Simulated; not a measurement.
# GeNH₃ (singlet): PBE-QIDH, RKS PBE0, RPA-PBE over a scan of the distance Ge1–H4, cc-pVDZ, part 2 of 3

Gaussian basis; cc-pVDZ, all electrons in the functionals, frozen cores in the correlation of double hybrids and RPA. The steps go on from the part before.

**14. RKS PBE0, 1.361 Å**

in.yaml

```yaml
crystal:
  periodic: [false, false, false]
  atoms:
    - {symbol: Ge, position_ang: [0.000000, 0.011961, 0.271279]}
    - {symbol: N, position_ang: [0.000000, -0.130063, -1.426238]}
    - {symbol: H, position_ang: [0.000000, 1.291045, 1.133569]}
    - {symbol: H, position_ang: [0.000000, -1.134619, 1.004542]}
    - {symbol: H, position_ang: [0.000000, 0.788983, -1.869068]}
basis:
  gaussian: {orbitals: cc-pVDZ}
hamiltonian: {xc: {name: PBE0}}
```

Command:

```
$ dft run in.yaml --threads 1 --pin off --events-out ev --progress --plain --max-ram 2393MiB
```

Log, shortened:

```text
Functional definition: PBE0
  name "PBE0"
  cite "Adamo & Barone, J. Chem. Phys. 110, 6158 (1999) doi:10.1063/1.478522"
  cite "Perdew, Burke & Ernzerhof, Phys. Rev. Lett. 77, 3865 (1996) doi:10.1103/PhysRevLett.77.3865"
  parent pbe
[...]
593 factors; integrals over basis functions are off by at most 1.1e-3 eV
[...]
mean field -58045.18711241 eV, -2133.1212819400 hartree, gradient 4.7e-5 eV, S^2 0.000000; 0 other end points of the search recorded, 0 dependent functions left out
reference -58045.18713411 eV, -2133.1212827375 hartree; 21, 21 occupied and 35, 35 virtual orbitals, 593 factors
Total energy: -58045.18713411 eV, -2133.1212827375 hartree
```

Wall time 1.1 s (1 thread of Arm Neoverse V2, shared host).

**15. RKS PBE0, 1.529 Å**

in.yaml

```yaml
crystal:
  periodic: [false, false, false]
  atoms:
    - {symbol: Ge, position_ang: [0.000000, 0.013551, 0.270262]}
    - {symbol: N, position_ang: [0.000000, -0.128473, -1.427255]}
    - {symbol: H, position_ang: [0.000000, 1.292635, 1.132552]}
    - {symbol: H, position_ang: [0.000000, -1.274515, 1.094008]}
    - {symbol: H, position_ang: [0.000000, 0.790573, -1.870085]}
basis:
  gaussian: {orbitals: cc-pVDZ}
hamiltonian: {xc: {name: PBE0}}
```

The command is unchanged.

Log, shortened:

```text
Functional definition: PBE0
  name "PBE0"
  cite "Adamo & Barone, J. Chem. Phys. 110, 6158 (1999) doi:10.1063/1.478522"
  cite "Perdew, Burke & Ernzerhof, Phys. Rev. Lett. 77, 3865 (1996) doi:10.1103/PhysRevLett.77.3865"
  parent pbe
[...]
593 factors; integrals over basis functions are off by at most 1.1e-3 eV
[...]
mean field -58045.51982009 eV, -2133.1335087219 hartree, gradient 5.4e-5 eV, S^2 0.000000; 0 other end points of the search recorded, 0 dependent functions left out
reference -58045.51984171 eV, -2133.1335095162 hartree; 21, 21 occupied and 35, 35 virtual orbitals, 593 factors
Total energy: -58045.51984171 eV, -2133.1335095162 hartree
```

Wall time 1.2 s (1 thread of Arm Neoverse V2, shared host).

**16. RKS PBE0, 1.706 Å**

in.yaml

```yaml
crystal:
  periodic: [false, false, false]
  atoms:
    - {symbol: Ge, position_ang: [0.000000, 0.015228, 0.269190]}
    - {symbol: N, position_ang: [0.000000, -0.126796, -1.428327]}
    - {symbol: H, position_ang: [0.000000, 1.294312, 1.131480]}
    - {symbol: H, position_ang: [0.000000, -1.421999, 1.188327]}
    - {symbol: H, position_ang: [0.000000, 0.792250, -1.871157]}
basis:
  gaussian: {orbitals: cc-pVDZ}
hamiltonian: {xc: {name: PBE0}}
```

Same command.

Log, shortened:

```text
Functional definition: PBE0
  name "PBE0"
  cite "Adamo & Barone, J. Chem. Phys. 110, 6158 (1999) doi:10.1063/1.478522"
  cite "Perdew, Burke & Ernzerhof, Phys. Rev. Lett. 77, 3865 (1996) doi:10.1103/PhysRevLett.77.3865"
  parent pbe
[...]
594 factors; integrals over basis functions are off by at most 1.1e-3 eV
[...]
mean field -58045.31121454 eV, -2133.1258426093 hartree, gradient 4.4e-5 eV, S^2 0.000000; 0 other end points of the search recorded, 0 dependent functions left out
reference -58045.31123620 eV, -2133.1258434054 hartree; 21, 21 occupied and 35, 35 virtual orbitals, 594 factors
Total energy: -58045.31123620 eV, -2133.1258434054 hartree
```

It took 1.1 s on 1 thread of Arm Neoverse V2, shared host.

From 1.529 Å: +4.8 kcal/mol.

**17. RKS PBE0, 1.846 Å**

in.yaml

```yaml
crystal:
  periodic: [false, false, false]
  atoms:
    - {symbol: Ge, position_ang: [0.000000, 0.016554, 0.268342]}
    - {symbol: N, position_ang: [0.000000, -0.125470, -1.429175]}
    - {symbol: H, position_ang: [0.000000, 1.295638, 1.130632]}
    - {symbol: H, position_ang: [0.000000, -1.538617, 1.262907]}
    - {symbol: H, position_ang: [0.000000, 0.793576, -1.872005]}
basis:
  gaussian: {orbitals: cc-pVDZ}
hamiltonian: {xc: {name: PBE0}}
```

Launched as before.

Log, shortened:

```text
Functional definition: PBE0
  name "PBE0"
  cite "Adamo & Barone, J. Chem. Phys. 110, 6158 (1999) doi:10.1063/1.478522"
  cite "Perdew, Burke & Ernzerhof, Phys. Rev. Lett. 77, 3865 (1996) doi:10.1103/PhysRevLett.77.3865"
  parent pbe
[...]
594 factors; integrals over basis functions are off by at most 1.1e-3 eV
[...]
mean field -58044.95005443 eV, -2133.1125702200 hartree, gradient 5.3e-5 eV, S^2 0.000000; 0 other end points of the search recorded, 0 dependent functions left out
reference -58044.95007622 eV, -2133.1125710208 hartree; 21, 21 occupied and 35, 35 virtual orbitals, 594 factors
Total energy: -58044.95007622 eV, -2133.1125710208 hartree
```

It took 1.1 s on 1 thread of Arm Neoverse V2, shared host.

From 1.529 Å: +13.1 kcal/mol.

**18. RKS PBE0, 2.138 Å**

in.yaml

```yaml
crystal:
  periodic: [false, false, false]
  atoms:
    - {symbol: Ge, position_ang: [0.000000, 0.019319, 0.266574]}
    - {symbol: N, position_ang: [0.000000, -0.122705, -1.430943]}
    - {symbol: H, position_ang: [0.000000, 1.298403, 1.128864]}
    - {symbol: H, position_ang: [0.000000, -1.781849, 1.418459]}
    - {symbol: H, position_ang: [0.000000, 0.796341, -1.873773]}
basis:
  gaussian: {orbitals: cc-pVDZ}
hamiltonian: {xc: {name: PBE0}}
```

The command is unchanged.

Log, shortened:

```text
Functional definition: PBE0
  name "PBE0"
  cite "Adamo & Barone, J. Chem. Phys. 110, 6158 (1999) doi:10.1063/1.478522"
  cite "Perdew, Burke & Ernzerhof, Phys. Rev. Lett. 77, 3865 (1996) doi:10.1103/PhysRevLett.77.3865"
  parent pbe
[...]
593 factors; integrals over basis functions are off by at most 1.1e-3 eV
[...]
mean field -58044.01101626 eV, -2133.0780612039 hartree, gradient 3.2e-5 eV, S^2 0.000000; 0 other end points of the search recorded, 0 dependent functions left out
reference -58044.01103853 eV, -2133.0780620220 hartree; 21, 21 occupied and 35, 35 virtual orbitals, 593 factors
Total energy: -58044.01103853 eV, -2133.0780620220 hartree
```

Wall time 1.1 s (1 thread of Arm Neoverse V2, shared host).

From 1.529 Å: +34.8 kcal/mol.

**19. RKS PBE0, 2.408 Å**

in.yaml

```yaml
crystal:
  periodic: [false, false, false]
  atoms:
    - {symbol: Ge, position_ang: [0.000000, 0.021876, 0.264938]}
    - {symbol: N, position_ang: [0.000000, -0.120148, -1.432579]}
    - {symbol: H, position_ang: [0.000000, 1.300960, 1.127228]}
    - {symbol: H, position_ang: [0.000000, -2.006755, 1.562291]}
    - {symbol: H, position_ang: [0.000000, 0.798898, -1.875409]}
basis:
  gaussian: {orbitals: cc-pVDZ}
hamiltonian: {xc: {name: PBE0}}
```

Launched as before.

Log, shortened:

```text
Functional definition: PBE0
  name "PBE0"
  cite "Adamo & Barone, J. Chem. Phys. 110, 6158 (1999) doi:10.1063/1.478522"
  cite "Perdew, Burke & Ernzerhof, Phys. Rev. Lett. 77, 3865 (1996) doi:10.1103/PhysRevLett.77.3865"
  parent pbe
[...]
593 factors; integrals over basis functions are off by at most 1.2e-3 eV
[...]
mean field -58043.14771524 eV, -2133.0463354765 hartree, gradient 5.2e-5 eV, S^2 0.000000; 0 other end points of the search recorded, 0 dependent functions left out
reference -58043.14773825 eV, -2133.0463363219 hartree; 21, 21 occupied and 35, 35 virtual orbitals, 593 factors
Total energy: -58043.14773825 eV, -2133.0463363219 hartree
```

It took 1.1 s on 1 thread of Arm Neoverse V2, shared host.

From 1.529 Å: +54.7 kcal/mol.

**20. RKS PBE0, 2.853 Å**

in.yaml

```yaml
crystal:
  periodic: [false, false, false]
  atoms:
    - {symbol: Ge, position_ang: [0.000000, 0.026090, 0.262243]}
    - {symbol: N, position_ang: [0.000000, -0.115934, -1.435274]}
    - {symbol: H, position_ang: [0.000000, 1.305174, 1.124533]}
    - {symbol: H, position_ang: [0.000000, -2.377433, 1.799348]}
    - {symbol: H, position_ang: [0.000000, 0.803112, -1.878104]}
basis:
  gaussian: {orbitals: cc-pVDZ}
hamiltonian: {xc: {name: PBE0}}
```

The command is unchanged.

Log, shortened:

```text
Functional definition: PBE0
  name "PBE0"
  cite "Adamo & Barone, J. Chem. Phys. 110, 6158 (1999) doi:10.1063/1.478522"
  cite "Perdew, Burke & Ernzerhof, Phys. Rev. Lett. 77, 3865 (1996) doi:10.1103/PhysRevLett.77.3865"
  parent pbe
[...]
594 factors; integrals over basis functions are off by at most 1.2e-3 eV
[...]
mean field -58041.96346477 eV, -2133.0028150744 hartree, gradient 2.1e-5 eV, S^2 0.000000; 0 other end points of the search recorded, 0 dependent functions left out
reference -58041.96348919 eV, -2133.0028159717 hartree; 21, 21 occupied and 35, 35 virtual orbitals, 594 factors
Total energy: -58041.96348919 eV, -2133.0028159717 hartree
```

It took 1.1 s on 1 thread of Arm Neoverse V2, shared host.

From 1.529 Å: +82.0 kcal/mol.

**21. RKS PBE0, 3.410 Å**

in.yaml

```yaml
crystal:
  periodic: [false, false, false]
  atoms:
    - {symbol: Ge, position_ang: [0.000000, 0.031364, 0.258870]}
    - {symbol: N, position_ang: [0.000000, -0.110660, -1.438647]}
    - {symbol: H, position_ang: [0.000000, 1.310448, 1.121160]}
    - {symbol: H, position_ang: [0.000000, -2.841405, 2.096068]}
    - {symbol: H, position_ang: [0.000000, 0.808386, -1.881477]}
basis:
  gaussian: {orbitals: cc-pVDZ}
hamiltonian: {xc: {name: PBE0}}
```

Same command.

Log, shortened:

```text
Functional definition: PBE0
  name "PBE0"
  cite "Adamo & Barone, J. Chem. Phys. 110, 6158 (1999) doi:10.1063/1.478522"
  cite "Perdew, Burke & Ernzerhof, Phys. Rev. Lett. 77, 3865 (1996) doi:10.1103/PhysRevLett.77.3865"
  parent pbe
[...]
595 factors; integrals over basis functions are off by at most 1.2e-3 eV
[...]
mean field -58040.94489761 eV, -2132.9653834215 hartree, gradient 4.6e-5 eV, S^2 0.000000; 0 other end points of the search recorded, 0 dependent functions left out
reference -58040.94492314 eV, -2132.9653843597 hartree; 21, 21 occupied and 35, 35 virtual orbitals, 595 factors
Total energy: -58040.94492314 eV, -2132.9653843597 hartree
```

Wall time 1.1 s (1 thread of Arm Neoverse V2, shared host).

From 1.529 Å: +105.5 kcal/mol.

**22. RKS PBE0, 4.203 Å**

in.yaml

```yaml
crystal:
  periodic: [false, false, false]
  atoms:
    - {symbol: Ge, position_ang: [0.000000, 0.038873, 0.254068]}
    - {symbol: N, position_ang: [0.000000, -0.103151, -1.443449]}
    - {symbol: H, position_ang: [0.000000, 1.317957, 1.116358]}
    - {symbol: H, position_ang: [0.000000, -3.501962, 2.518509]}
    - {symbol: H, position_ang: [0.000000, 0.815895, -1.886279]}
basis:
  gaussian: {orbitals: cc-pVDZ}
hamiltonian: {xc: {name: PBE0}}
```

Launched as before.

Log, shortened:

```text
Functional definition: PBE0
  name "PBE0"
  cite "Adamo & Barone, J. Chem. Phys. 110, 6158 (1999) doi:10.1063/1.478522"
  cite "Perdew, Burke & Ernzerhof, Phys. Rev. Lett. 77, 3865 (1996) doi:10.1103/PhysRevLett.77.3865"
  parent pbe
[...]
595 factors; integrals over basis functions are off by at most 1.2e-3 eV
[...]
mean field -58040.14186113 eV, -2132.9358723754 hartree, gradient 1.9e-5 eV, S^2 0.000000; 0 other end points of the search recorded, 0 dependent functions left out
reference -58040.14188850 eV, -2132.9358733813 hartree; 21, 21 occupied and 35, 35 virtual orbitals, 595 factors
Total energy: -58040.14188850 eV, -2132.9358733813 hartree
```

It took 1.3 s on 1 thread of Arm Neoverse V2, shared host.

From 1.529 Å: +124.0 kcal/mol.

**23. RKS PBE0, 5.203 Å**

in.yaml

```yaml
crystal:
  periodic: [false, false, false]
  atoms:
    - {symbol: Ge, position_ang: [0.000000, 0.048343, 0.248012]}
    - {symbol: N, position_ang: [0.000000, -0.093681, -1.449505]}
    - {symbol: H, position_ang: [0.000000, 1.327427, 1.110302]}
    - {symbol: H, position_ang: [0.000000, -4.334947, 3.051220]}
    - {symbol: H, position_ang: [0.000000, 0.825365, -1.892335]}
basis:
  gaussian: {orbitals: cc-pVDZ}
hamiltonian: {xc: {name: PBE0}}
```

Same command.

Log, shortened:

```text
Functional definition: PBE0
  name "PBE0"
  cite "Adamo & Barone, J. Chem. Phys. 110, 6158 (1999) doi:10.1063/1.478522"
  cite "Perdew, Burke & Ernzerhof, Phys. Rev. Lett. 77, 3865 (1996) doi:10.1103/PhysRevLett.77.3865"
  parent pbe
[...]
594 factors; integrals over basis functions are off by at most 1.2e-3 eV
[...]
mean field -58039.71569558 eV, -2132.9202110801 hartree, gradient 2.8e-5 eV, S^2 0.000000; 0 other end points of the search recorded, 0 dependent functions left out
reference -58039.71572486 eV, -2132.9202121562 hartree; 21, 21 occupied and 35, 35 virtual orbitals, 594 factors
Total energy: -58039.71572486 eV, -2132.9202121562 hartree
```

It took 1.4 s on 1 thread of Arm Neoverse V2, shared host.

From 1.529 Å: +133.8 kcal/mol.

**24. RPA-PBE, 1.232 Å**

in.yaml

```yaml
crystal:
  periodic: [false, false, false]
  atoms:
    - {symbol: Ge, position_ang: [0.000000, 0.010739, 0.272060]}
    - {symbol: N, position_ang: [0.000000, -0.131285, -1.425457]}
    - {symbol: H, position_ang: [0.000000, 1.289823, 1.134350]}
    - {symbol: H, position_ang: [0.000000, -1.027164, 0.935822]}
    - {symbol: H, position_ang: [0.000000, 0.787761, -1.868287]}
basis:
  gaussian: {orbitals: cc-pVDZ}
magnetization: {spin_polarized: true, initial_magnetization: 0}
hamiltonian: {xc: {name: PBE}}
correlation: {method: rpa, electrons: outside_noble_gas}
```

Launched as before.

Log, shortened:

```text
Functional definition: PBE
  name "PBE"
  cite "Perdew, Burke & Ernzerhof, Phys. Rev. Lett. 77, 3865 (1996) doi:10.1103/PhysRevLett.77.3865"
  parent pbe
[...]
592 factors; integrals over basis functions are off by at most 1.1e-3 eV
[...]
mean field -58042.80178824 eV, -2133.0336228938 hartree, gradient 4.0e-6 eV, S^2 0.000000; 1 other end points of the search recorded, 0 dependent functions left out
15 core orbitals not correlated: weight in the atoms' cores, before any rotation towards them, 0.992 or more for the frozen orbitals, at most 0.006 for the correlated occupied ones
reference -57997.70211830 eV, -2131.3762405931 hartree; 6, 6 occupied and 35, 35 virtual orbitals, 592 factors
Total energy: -58010.23687518 eV, -2131.8368844121 hartree
```

Wall time 2.2 s (1 thread of Arm Neoverse V2, shared host).

From the report: ⟨S²⟩ of the determinant 0.000 (pure singlet: 0.00).

**25. RPA-PBE, 1.361 Å**

in.yaml

```yaml
crystal:
  periodic: [false, false, false]
  atoms:
    - {symbol: Ge, position_ang: [0.000000, 0.011961, 0.271279]}
    - {symbol: N, position_ang: [0.000000, -0.130063, -1.426238]}
    - {symbol: H, position_ang: [0.000000, 1.291045, 1.133569]}
    - {symbol: H, position_ang: [0.000000, -1.134619, 1.004542]}
    - {symbol: H, position_ang: [0.000000, 0.788983, -1.869068]}
basis:
  gaussian: {orbitals: cc-pVDZ}
magnetization: {spin_polarized: true, initial_magnetization: 0}
hamiltonian: {xc: {name: PBE}}
correlation: {method: rpa, electrons: outside_noble_gas}
```

The command is unchanged.

Log, shortened:

```text
Functional definition: PBE
  name "PBE"
  cite "Perdew, Burke & Ernzerhof, Phys. Rev. Lett. 77, 3865 (1996) doi:10.1103/PhysRevLett.77.3865"
  parent pbe
[...]
593 factors; integrals over basis functions are off by at most 1.1e-3 eV
[...]
mean field -58043.73630155 eV, -2133.0679656243 hartree, gradient 7.9e-6 eV, S^2 0.000000; 2 other end points of the search recorded, 0 dependent functions left out
15 core orbitals not correlated: weight in the atoms' cores, before any rotation towards them, 0.994 or more for the frozen orbitals, at most 0.006 for the correlated occupied ones
reference -57998.64212390 eV, -2131.4107851618 hartree; 6, 6 occupied and 35, 35 virtual orbitals, 593 factors
Total energy: -58011.20845332 eV, -2131.8725892500 hartree
```

Wall time 2.6 s (1 thread of Arm Neoverse V2, shared host).

From the report: ⟨S²⟩ of the determinant 0.000 (pure singlet: 0.00).

**26. RPA-PBE, 1.529 Å**

in.yaml

```yaml
crystal:
  periodic: [false, false, false]
  atoms:
    - {symbol: Ge, position_ang: [0.000000, 0.013551, 0.270262]}
    - {symbol: N, position_ang: [0.000000, -0.128473, -1.427255]}
    - {symbol: H, position_ang: [0.000000, 1.292635, 1.132552]}
    - {symbol: H, position_ang: [0.000000, -1.274515, 1.094008]}
    - {symbol: H, position_ang: [0.000000, 0.790573, -1.870085]}
basis:
  gaussian: {orbitals: cc-pVDZ}
magnetization: {spin_polarized: true, initial_magnetization: 0}
hamiltonian: {xc: {name: PBE}}
correlation: {method: rpa, electrons: outside_noble_gas}
```

Launched as before.

Log, shortened:

```text
Functional definition: PBE
  name "PBE"
  cite "Perdew, Burke & Ernzerhof, Phys. Rev. Lett. 77, 3865 (1996) doi:10.1103/PhysRevLett.77.3865"
  parent pbe
[...]
593 factors; integrals over basis functions are off by at most 1.1e-3 eV
[...]
mean field -58044.09930921 eV, -2133.0813059098 hartree, gradient 8.2e-6 eV, S^2 0.000000; 2 other end points of the search recorded, 0 dependent functions left out
15 core orbitals not correlated: weight in the atoms' cores, before any rotation towards them, 0.994 or more for the frozen orbitals, at most 0.007 for the correlated occupied ones
reference -57998.95078460 eV, -2131.4221282333 hartree; 6, 6 occupied and 35, 35 virtual orbitals, 593 factors
Total energy: -58011.58053634 eV, -2131.8862630490 hartree
```

Wall time 2.8 s (1 thread of Arm Neoverse V2, shared host).

From the report: ⟨S²⟩ of the determinant 0.000 (pure singlet: 0.00).

**27. RPA-PBE, 1.706 Å**

in.yaml

```yaml
crystal:
  periodic: [false, false, false]
  atoms:
    - {symbol: Ge, position_ang: [0.000000, 0.015228, 0.269190]}
    - {symbol: N, position_ang: [0.000000, -0.126796, -1.428327]}
    - {symbol: H, position_ang: [0.000000, 1.294312, 1.131480]}
    - {symbol: H, position_ang: [0.000000, -1.421999, 1.188327]}
    - {symbol: H, position_ang: [0.000000, 0.792250, -1.871157]}
basis:
  gaussian: {orbitals: cc-pVDZ}
magnetization: {spin_polarized: true, initial_magnetization: 0}
hamiltonian: {xc: {name: PBE}}
correlation: {method: rpa, electrons: outside_noble_gas}
```

The command is unchanged.

Log, shortened:

```text
Functional definition: PBE
  name "PBE"
  cite "Perdew, Burke & Ernzerhof, Phys. Rev. Lett. 77, 3865 (1996) doi:10.1103/PhysRevLett.77.3865"
  parent pbe
[...]
594 factors; integrals over basis functions are off by at most 1.1e-3 eV
[...]
mean field -58043.93374031 eV, -2133.0752213651 hartree, gradient 7.9e-7 eV, S^2 0.000000; 1 other end points of the search recorded, 0 dependent functions left out
15 core orbitals not correlated: weight in the atoms' cores, before any rotation towards them, 0.994 or more for the frozen orbitals, at most 0.007 for the correlated occupied ones
reference -57998.67976304 eV, -2131.4121683746 hartree; 6, 6 occupied and 35, 35 virtual orbitals, 594 factors
Total energy: -58011.39844710 eV, -2131.8795713928 hartree
```

It took 2.2 s on 1 thread of Arm Neoverse V2, shared host.

From the report: ⟨S²⟩ of the determinant 0.000 (pure singlet: 0.00).

From 1.529 Å: +4.2 kcal/mol.

**28. RPA-PBE, 1.846 Å**

in.yaml

```yaml
crystal:
  periodic: [false, false, false]
  atoms:
    - {symbol: Ge, position_ang: [0.000000, 0.016554, 0.268342]}
    - {symbol: N, position_ang: [0.000000, -0.125470, -1.429175]}
    - {symbol: H, position_ang: [0.000000, 1.295638, 1.130632]}
    - {symbol: H, position_ang: [0.000000, -1.538617, 1.262907]}
    - {symbol: H, position_ang: [0.000000, 0.793576, -1.872005]}
basis:
  gaussian: {orbitals: cc-pVDZ}
magnetization: {spin_polarized: true, initial_magnetization: 0}
hamiltonian: {xc: {name: PBE}}
correlation: {method: rpa, electrons: outside_noble_gas}
```

Launched as before.

Log, shortened:

```text
Functional definition: PBE
  name "PBE"
  cite "Perdew, Burke & Ernzerhof, Phys. Rev. Lett. 77, 3865 (1996) doi:10.1103/PhysRevLett.77.3865"
  parent pbe
[...]
594 factors; integrals over basis functions are off by at most 1.1e-3 eV
[...]
mean field -58043.61159458 eV, -2133.0633827277 hartree, gradient 9.6e-7 eV, S^2 0.000000; 1 other end points of the search recorded, 0 dependent functions left out
15 core orbitals not correlated: weight in the atoms' cores, before any rotation towards them, 0.993 or more for the frozen orbitals, at most 0.006 for the correlated occupied ones
reference -57998.25046182 eV, -2131.3963918459 hartree; 6, 6 occupied and 35, 35 virtual orbitals, 594 factors
Total energy: -58011.05459719 eV, -2131.8669351418 hartree
```

It took 2.2 s on 1 thread of Arm Neoverse V2, shared host.

From the report: ⟨S²⟩ of the determinant 0.000 (pure singlet: 0.00).

From 1.529 Å: +12.1 kcal/mol.

**29. RPA-PBE, 2.138 Å**

in.yaml

```yaml
crystal:
  periodic: [false, false, false]
  atoms:
    - {symbol: Ge, position_ang: [0.000000, 0.019319, 0.266574]}
    - {symbol: N, position_ang: [0.000000, -0.122705, -1.430943]}
    - {symbol: H, position_ang: [0.000000, 1.298403, 1.128864]}
    - {symbol: H, position_ang: [0.000000, -1.781849, 1.418459]}
    - {symbol: H, position_ang: [0.000000, 0.796341, -1.873773]}
basis:
  gaussian: {orbitals: cc-pVDZ}
magnetization: {spin_polarized: true, initial_magnetization: 0}
hamiltonian: {xc: {name: PBE}}
correlation: {method: rpa, electrons: outside_noble_gas}
```

Launched as before.

Log, shortened:

```text
Functional definition: PBE
  name "PBE"
  cite "Perdew, Burke & Ernzerhof, Phys. Rev. Lett. 77, 3865 (1996) doi:10.1103/PhysRevLett.77.3865"
  parent pbe
[...]
593 factors; integrals over basis functions are off by at most 1.1e-3 eV
[...]
mean field -58042.76151523 eV, -2133.0321428878 hartree, gradient 5.1e-6 eV, S^2 0.000000; 0 other end points of the search recorded, 0 dependent functions left out
15 core orbitals not correlated: weight in the atoms' cores, before any rotation towards them, 0.993 or more for the frozen orbitals, at most 0.006 for the correlated occupied ones
reference -57997.13418440 eV, -2131.3553694073 hartree; 6, 6 occupied and 35, 35 virtual orbitals, 593 factors
Total energy: -58010.16197856 eV, -2131.8341320121 hartree
```

Wall time 2.1 s (1 thread of Arm Neoverse V2, shared host).

From the report: ⟨S²⟩ of the determinant 0.000 (pure singlet: 0.00).

From 1.529 Å: +32.7 kcal/mol.

[end of part 2 of 3]
